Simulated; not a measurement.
# YbInPt (P-62m): projected density of states

A script is to give a projected density of states; the system is YbInPt (P-62m).

All numbers are computed with an electronic-structure code through its Python package. Level of theory: DFT PBEsol, plane waves, PAW.

## Step 1: The system

It takes space group P-62m (No. 189, hexagonal). The conventional cell has a = 7.590 Å, b = 7.590 Å, c = 4.018 Å, α = 90.00°, β = 90.00°, γ = 120.00°. Around Yb (site symmetry m2m) lie 5 Pt at 3.06 Å and 6 In at 3.25 to 3.36 Å. In (site symmetry m2m) is surrounded by 4 Pt at 2.82 to 2.85 Å. Around Pt (site symmetry -6) lie 3 In at 2.85 Å and 6 Yb at 3.06 Å. Pt (site symmetry -62m) is surrounded by 6 In at 2.82 Å and 3 Yb at 3.06 Å.

The script holds or builds the structure itself.

## Step 2: Script

ybinpt.py reads:

```python
'''Which atoms and shells make the states of YbInPt.'''

import logging
import sys

import dft as az
import numpy as np

logging.basicConfig(stream=sys.stdout, format='%(name)s: %(message)s')
logger = logging.getLogger('run')
logger.setLevel(logging.INFO)


def main() -> None:
    lattice = az.Lattice.of(
        (7.58955, 0.0, 0.0),
        (-3.79477, 6.57274, 0.0),
        (0.0, 0.0, 4.01831),
    )
    sites = [
        ('Yb', (0.40344, 0.0, 0.0)),
        ('Yb', (0.0, 0.40344, 0.0)),
        ('Yb', (0.59656, 0.59656, 0.0)),
        ('In', (0.73964, 0.0, 0.5)),
        ('In', (0.0, 0.73964, 0.5)),
        ('In', (0.26036, 0.26036, 0.5)),
        ('Pt', (1 / 3, 2 / 3, 0.5)),
        ('Pt', (2 / 3, 1 / 3, 0.5)),
        ('Pt', (0.0, 0.0, 0.0)),
    ]
    structure = az.Crystal(lattice=lattice)
    for symbol, position in sites:
        structure = structure.atom(symbol, position)

    job = (
        structure.calculation()
        .basis(510)
        .kpoints(density=4.5)
        .occupations('Marzari-Vanderbilt', width=0.15)
        .functional(az.Functional.PBESOL)
        .scf(tolerance=1e-09)
        .scf(extra_bands=24)
        .density_of_states(projected=True, energy_step=0.05)
    )
    history = []
    result = job.session().plan().execute(on_event=lambda event: history.append(event['data']['dr2_ev']) if event['event'] == 'scf_iter' else None)
    rep = result.report
    print('density residual by iteration (eV):', ' '.join(f'{value:.1e}' for value in history[:40]))

    dos = result.density_of_states()
    energy = np.asarray(dos.energies_ev) - dos.fermi_ev
    curves = {}
    for site in result.projected_density_of_states().sites:
        for shell in site.shells:
            weight = sum(np.sum(curve.g_bin_mean_per_ev, axis=0) for curve in shell.curves)
            name = f'{site.species} {shell.label}'
            curves[name] = curves.get(name, 0) + weight

    logger.info('E-EF   ' + ' '.join(f'{name:>8s}' for name in curves))
    for e in np.arange(-10, 4 + 0.1, 1.0):
        logger.info(f'{e:5.1f}  ' + ' '.join(f'{np.interp(e, energy, g):8.3f}' for g in curves.values()))


if __name__ == '__main__':
    main()
```

## Step 3: What the engine is handed

The package turns the script's settings into the engine's input:

```yaml
crystal:
  lattice:
    - [7.58955, 0.0, 0.0]
    - [-3.79477, 6.57274, 0.0]
    - [0.0, 0.0, 4.01831]
  atoms:
    - { symbol: Yb, position: [0.40344, 0.0, 0.0] }
    - { symbol: Yb, position: [0.0, 0.40344, 0.0] }
    - { symbol: Yb, position: [0.59656, 0.59656, 0.0] }
    - { symbol: In, position: [0.73964, 0.0, 0.5] }
    - { symbol: In, position: [0.0, 0.73964, 0.5] }
    - { symbol: In, position: [0.26036, 0.26036, 0.5] }
    - { symbol: Pt, position: [0.3333333333333333, 0.6666666666666666, 0.5] }
    - { symbol: Pt, position: [0.6666666666666666, 0.3333333333333333, 0.5] }
    - { symbol: Pt, position: [0.0, 0.0, 0.0] }
basis:
  ecutwfc: 510.0
kpoints:
  mp_grid:
    kspacing: 0.2222222222222222
hamiltonian:
  xc: pbesol
scf:
  n_extra_bands: 24
  convergence:
    dr2_threshold: 1.0e-09
  occupations:
    method: cold
    width: 0.15
output:
  dos:
    de: 0.05
    projected: true
```

## Step 4: Launch

On the command line:

```console
$ python ybinpt.py
```

Output:

```text
density residual by iteration (eV): 3.8e+01 1.5e+01 1.4e+01 7.3e+00 3.2e+00 2.7e+00 1.5e+00 2.4e-01 3.0e-01 2.8e-01 2.1e-01 1.1e-01 8.5e-01 1.1e-01 3.6e-02 1.1e-02 4.3e-03 1.2e-03 5.4e-04 1.8e-04 7.3e-06 2.4e-06 5.9e-06 1.3e-06 4.7e-07 1.8e-07 1.2e-08 4.3e-09 1.3e-09 2.2e-09 6.5e-10 1.2e-10
run: E-EF      Yb 5S    Yb 6S    Yb 5P    Yb 5D    Yb 4F    In 5S    In 5P    In 4D    Pt 5S    Pt 6S    Pt 5P    Pt 5D
run: -10.0     0.000    0.000    0.000    0.000    0.000    0.000    0.000    0.000    0.000    0.000    0.000    0.000
run:  -9.0     0.000    0.000    0.000    0.000    0.000    0.000    0.000    0.000    0.000    0.000    0.000    0.000
run:  -8.0     0.007    0.175    0.013    0.158    0.000    0.456    0.150    0.004    0.011    0.265    0.002    0.032
run:  -7.0     0.017    0.295    0.024    0.335    0.002    0.759    0.283    0.005    0.013    0.342    0.008    0.081
run:  -6.0     0.007    0.124    0.052    1.139    0.012    2.000    0.380    0.011    0.012    0.292    0.017    1.019
run:  -5.0     0.004    0.031    0.003    0.078    0.001    0.020    0.124    0.002    0.004    0.065    0.001    0.059
run:  -4.0     0.009    0.103    0.022    0.479    0.016    0.119    0.766    0.011    0.013    0.254    0.005    1.957
run:  -3.0     0.002    0.194    0.060    1.608    0.179    0.045    0.893    0.091    0.013    0.588    0.007   19.101
run:  -2.0     0.002    0.092    0.017    0.464    0.083    0.216    0.417    0.010    0.003    0.198    0.010    1.864
run:  -1.0     0.006    0.175    0.022    0.911    0.546    0.316    1.262    0.012    0.002    0.212    0.024    0.988
run:   0.0     0.003    0.210    0.027    1.054   10.420    0.137    1.801    0.008    0.001    0.082    0.022    0.827
run:   1.0     0.001    0.123    0.012    1.451    0.151    0.073    0.975    0.006    0.001    0.038    0.016    0.363
run:   2.0     0.001    0.096    0.005    1.431    0.017    0.059    0.475    0.007    0.002    0.039    0.007    0.266
run:   3.0     0.006    0.232    0.004    2.889    0.015    0.201    0.517    0.014    0.003    0.118    0.004    0.401
run:   4.0     0.011    0.588    0.007    4.720    0.014    0.774    1.240    0.017    0.006    0.394    0.006    0.530
```

Wall time 4.5 min (1 thread of Arm Neoverse V1, shared host); peak memory 0.88 GiB.

## Step 5: Size and end state of the run

The report of the run holds:

| item | value |
| --- | --- |
| SCF cycles in all | 32 |
| k-points solved | 25 |
| plane waves | 5247 |
| bands | 107 |
| valence electrons | 165 |
| free energy (eV) | -94764.84673 |
| Fermi level (eV) | 14.807 |

## Step 6: Summary of results

```
       quantity                                 value
    free energy  -94764.8467 eV (-10529.4274 eV/atom)
gap on the mesh                                  none
```

What this shows: The mesh shows no gap. Reading the output:
- Semilocal functionals put the nearly full 4f shell of Yb too close to the Fermi level.
- Spin-orbit coupling, which matters for elements this heavy, is left out.
- This cell is a computed structure, which may not be the phase found in nature.
- Curves are summed over the cell's atoms. Only shells that the potentials hold have channels, so projections don't add up to the total, least of all where a shell is missing (p of most metals); heights and places of peaks move with the mesh.
- The computed bands are complete only to about 7.9 eV above the Fermi level; beyond that the density of states is undercounted.
